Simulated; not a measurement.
**Tm⁴⁺ in [Xe] 4f11: an all-electron calculation**

Aim: the levels, the sizes of the orbitals and the parts of the energy of the thulium ion Tm4+.

The numbers are computed with a radial shooting solver on a logarithmic mesh, Libxc functionals (Dirac Kohn-Sham, PBEsol, spin-unpolarised, spherical densities, point nucleus; open shells fill j = l - 1/2 first), except any that are marked as measured or tabulated.

### Step 1. What is computed

* element: thulium (Z = 69)
* charge: +4
* electrons: 65
* configuration: [Xe] 4f11

In the logs a row gives level, spin channel, occupation and eigenvalue; Etot, Ekin, Encl (electron-nucleus), Eh (Hartree) and Exc are energies, all in hartree; err is the last residual, it the number of iterations.

### Step 2. Self-consistent calculation

The run's settings:

```text
Z 69
configuration [Xe] 4f11
relativity Dirac
functional pbe_sol,pbe_sol
spin unpolarised
j_filling energy
nucleus point
c 137.035999084
```

Launch:

```console
$ python run_ks.py task.json out
```

The same process makes all the runs of this session.

The log of the run:

```text
1s1/2   1   2.0000       -2177.41557756
2s1/2   1   2.0000        -368.85622064
2p1/2   1   2.0000        -351.66988860
2p3/2   1   4.0000        -315.67200356
3s1/2   1   2.0000         -84.51875021
3p1/2   1   2.0000         -76.95956099
3p3/2   1   4.0000         -69.36117268
3d3/2   1   4.0000         -56.46372074
3d5/2   1   6.0000         -54.80326112
4s1/2   1   2.0000         -18.29238234
4p1/2   1   2.0000         -15.25160361
4p3/2   1   4.0000         -13.52275315
4d3/2   1   4.0000          -8.51618972
4d5/2   1   6.0000          -8.19963779
4f5/2   1   6.0000          -2.10704643
4f7/2   1   5.0000          -2.05747643
5s1/2   1   2.0000          -3.72264242
5p1/2   1   2.0000          -2.84527283
5p3/2   1   4.0000          -2.59294175
Etot -13574.600084755208
Ekin 15034.32270265849
Encl -33527.21385462074
Eh 5198.932502321322
Exc -280.6414351142782
err 3.745318716757088e-09
it 15
```

Run time: 0.16 s. Hardware: 1 thread of Arm Neoverse V2, shared host; peak memory 0.24 GiB.

Residual by iteration: 2.0e+01, 9.3e+00, 1.2e+00, 2.0e+00, 3.9e-02, 2.2e-02, 1.4e-02, 4.6e-03, 9.1e-05, 2.7e-06, 6.6e-06, 2.2e-05, 5.7e-08, 3.7e-09, 3.7e-09.

### Step 3. Orbitals and density

From the orbitals of this run (lengths in bohr):

| level | occupation | energy (eV) | <r> | outermost maximum (interpolated) | 90 % within | nodes |
| --- | --- | --- | --- | --- | --- | --- |
| 1s1/2 | 2 | -59250 | 0.02001 | 0.0126 | 0.0363 | 0 |
| 2s1/2 | 2 | -10037.1 | 0.08432 | 0.0721 | 0.131 | 1 |
| 2p1/2 | 2 | -9569.4 | 0.07009 | 0.0540 | 0.116 | 0 |
| 2p3/2 | 4 | -8589.9 | 0.07748 | 0.0604 | 0.126 | 0 |
| 3s1/2 | 2 | -2299.9 | 0.2206 | 0.204 | 0.324 | 2 |
| 3p1/2 | 2 | -2094.2 | 0.2104 | 0.191 | 0.316 | 1 |
| 3p3/2 | 4 | -1887.4 | 0.2242 | 0.204 | 0.336 | 1 |
| 3d3/2 | 4 | -1536.5 | 0.1974 | 0.161 | 0.308 | 0 |
| 3d5/2 | 6 | -1491.3 | 0.2017 | 0.165 | 0.313 | 0 |
| 4s1/2 | 2 | -497.76 | 0.4969 | 0.464 | 0.714 | 3 |
| 4p1/2 | 2 | -415.02 | 0.5050 | 0.466 | 0.735 | 2 |
| 4p3/2 | 4 | -367.97 | 0.5366 | 0.494 | 0.781 | 2 |
| 4d3/2 | 4 | -231.74 | 0.5616 | 0.495 | 0.844 | 1 |
| 4d5/2 | 6 | -223.12 | 0.5727 | 0.504 | 0.860 | 1 |
| 5s1/2 | 2 | -101.30 | 1.183 | 1.07 | 1.70 | 4 |
| 5p1/2 | 2 | -77.424 | 1.301 | 1.15 | 1.89 | 3 |
| 5p3/2 | 4 | -70.558 | 1.388 | 1.23 | 2.01 | 3 |
| 4f5/2 | 6 | -57.336 | 0.7071 | 0.486 | 1.19 | 0 |
| 4f7/2 | 5 | -55.987 | 0.7172 | 0.491 | 1.21 | 0 |

The radial density on a logarithmic grid:

| r (bohr) | 4πr²ρ (e/bohr) |
| --- | --- |
| 0.000730 | 3.476 |
| 0.00111 | 6.769 |
| 0.00168 | 12.83 |
| 0.00254 | 23.36 |
| 0.00382 | 39.60 |
| 0.00579 | 61.93 |
| 0.00878 | 84.63 |
| 0.0133 | 95.96 |
| 0.0202 | 89.60 |
| 0.0306 | 86.53 |
| 0.0464 | 111.7 |
| 0.0697 | 121.3 |
| 0.106 | 95.45 |
| 0.160 | 110.7 |
| 0.243 | 78.42 |
| 0.368 | 54.71 |
| 0.558 | 54.81 |
| 0.846 | 22.31 |
| 1.27 | 11.08 |
| 1.93 | 2.618 |
| 2.92 | 0.1203 |

Slater integrals of the outer shells (eV):

| integral | shells | value |
| --- | --- | --- |
| F0 | 4f7/2, 4f7/2 | 35.160 |
| F2 | 4f7/2, 4f7/2 | 16.719 |
| F4 | 4f7/2, 4f7/2 | 10.490 |
| F6 | 4f7/2, 4f7/2 | 7.546 |
| F0 | 4f7/2, 4f5/2 | 35.402 |
| F2 | 4f7/2, 4f5/2 | 16.841 |
| F4 | 4f7/2, 4f5/2 | 10.568 |
| F6 | 4f7/2, 4f5/2 | 7.603 |
| G0 | 4f7/2, 4f5/2 | 35.281 |
| G2 | 4f7/2, 4f5/2 | 16.791 |

X-ray form factor f at sin θ/λ (1/Å): 0.05: 64.46, 0.15: 60.50, 0.25: 54.30, 0.4: 44.78, 0.6: 35.07, 1: 23.11, 1.5: 16.34.

### Step 4. Results

```
                        quantity                   value
                    total energy     -13574.6001 hartree
exchange-correlation share of it                  2.07 %
                            −T/E                  1.1075
          highest occupied level       4f7/2, -55.987 eV
    most extended occupied level  5p3/2, <r> = 1.39 bohr
 radius at density 0.001 e/bohr³               2.95 bohr
    maxima of the radial density                       4
         ionisation energy, NIST     65.4 (semi-emp.) eV
```

What this shows: The radial density shows 4 maxima for 5 occupied principal shells; where shells overlap, one shows as a shoulder or not at all. Relativity lifts −T/E to 1.108. The top level binds by 55.987 eV, 86 % of the NIST ionisation energy of 65.4 eV; the potential of a semilocal functional falls off too fast, so its top eigenvalue is too shallow. Spin polarisation and multiplet splitting are left out.
